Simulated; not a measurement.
# V2CuO6: the cost of one run

Program: an electronic-structure code. Level of theory: DFT PBE, scalar-relativistic, plane waves, PAW. These are calculated values, not measurements.

### Step 1. The structure to begin with

Symmetry: P-1, No. 2, triclinic system. Conventional cell: a = 3.632 Å, b = 5.108 Å, c = 6.881 Å, α = 81.60°, β = 85.33°, γ = 76.06°. Around V (site symmetry 1) lie 5 O at 1.66 to 2.00 Å. Around Cu (site symmetry -1) lie 4 O at 1.91 to 1.93 Å. O (site symmetry 1) is surrounded by 1 V at 1.66 Å and 1 Cu at 1.91 Å. Around O (site symmetry 1) lie 1 V at 1.67 Å and 1 Cu at 1.93 Å. Around O (site symmetry 1) lie 3 V at 1.89 to 2.00 Å.

Structure file:

```cif
data_structure
_symmetry_space_group_name_H-M 'P 1'
_symmetry_Int_Tables_number 1
_cell_length_a 3.6318
_cell_length_b 5.1080
_cell_length_c 6.8811
_cell_angle_alpha 81.600
_cell_angle_beta 85.333
_cell_angle_gamma 76.057
_cell_volume 122.42
loop_
_atom_site_label
_atom_site_type_symbol
_atom_site_fract_x
_atom_site_fract_y
_atom_site_fract_z
_atom_site_occupancy
V1 V 0.21739 0.52117 0.18422 1
V2 V 0.78261 0.47883 0.81578 1
Cu1 Cu 0.00000 0.00000 0.50000 1
O1 O 0.09935 0.81947 0.27056 1
O2 O 0.90065 0.18053 0.72944 1
O3 O 0.26711 0.26786 0.37124 1
O4 O 0.73289 0.73214 0.62876 1
O5 O 0.26458 0.50447 0.89374 1
O6 O 0.73542 0.49553 0.10626 1
```

An earlier run at PBE left this cell at 13.602 Å³/atom and -0.01 GPa (8×6×4 mesh).

### Step 2. Ferromagnetic, larger cell

Contents of input.yaml:

```yaml
crystal:
  lattice:
    - [-3.6272257378, 0.1495201458, -0.1054997464]
    - [-1.4490524047, -4.8669908088, 0.5517094222]
    - [-0.5767605335, -1.5071253546, 13.868858303]
  atoms:
    - { symbol: V, position: [-0.2173853197, -0.6132816649, 0.0921109132] }
    - { symbol: V, position: [-0.7826146803, -0.8867183351, 0.4078890868] }
    - { symbol: Cu, position: [0.0, -0.25, 0.25], spin: 1.0 }
    - { symbol: O, position: [-0.0993476424, -0.9547508333, 0.1352807645] }
    - { symbol: O, position: [-0.9006523576, -0.5452491666, 0.3647192354] }
    - { symbol: O, position: [-0.2671054773, -0.4534841001, 0.1856200645] }
    - { symbol: O, position: [-0.7328945227, -1.0465158999, 0.3143799355] }
    - { symbol: O, position: [-0.264579211, -0.9513399386, 0.4468724106] }
    - { symbol: O, position: [-0.735420789, -0.5486600614, 0.0531275894] }
    - { symbol: V, position: [-0.2173853197, -0.1132816649, 0.5921109132] }
    - { symbol: V, position: [-0.7826146803, -0.3867183351, 0.9078890868] }
    - { symbol: Cu, position: [0.0, 0.25, 0.75], spin: 1.0 }
    - { symbol: O, position: [-0.0993476424, -0.4547508333, 0.6352807645] }
    - { symbol: O, position: [-0.9006523576, -0.0452491666, 0.8647192354] }
    - { symbol: O, position: [-0.2671054773, 0.0465158999, 0.6856200645] }
    - { symbol: O, position: [-0.7328945227, -0.5465158999, 0.8143799355] }
    - { symbol: O, position: [-0.264579211, -0.4513399386, 0.9468724106] }
    - { symbol: O, position: [-0.735420789, -0.0486600614, 0.5531275894] }
basis:
  ecutwfc: 420
  ecutrho_ratio: 4
kpoints:
  mp_grid: { grid: [6, 4, 2] }
hamiltonian:
  xc: pbe
scf:
  occupations: { method: gaussian, width: 0.05 }
  lower_state_search: "off"
output:
  forces: true
  stress: true
  eigenvalues: true
  populations: true
magnetization:
  spin_polarized: true
```

Run with:

```sh
$ dft run input.yaml --threads 4 --pin off --max-ram 10240MiB --backend cpu --events-out ev --progress --plain --runs-dir out
```


About 68 s, with a peak of 1.4 GiB.

Hardware used: 4 threads of Arm Neoverse N1. The host was shared with other jobs. The program was a development build.
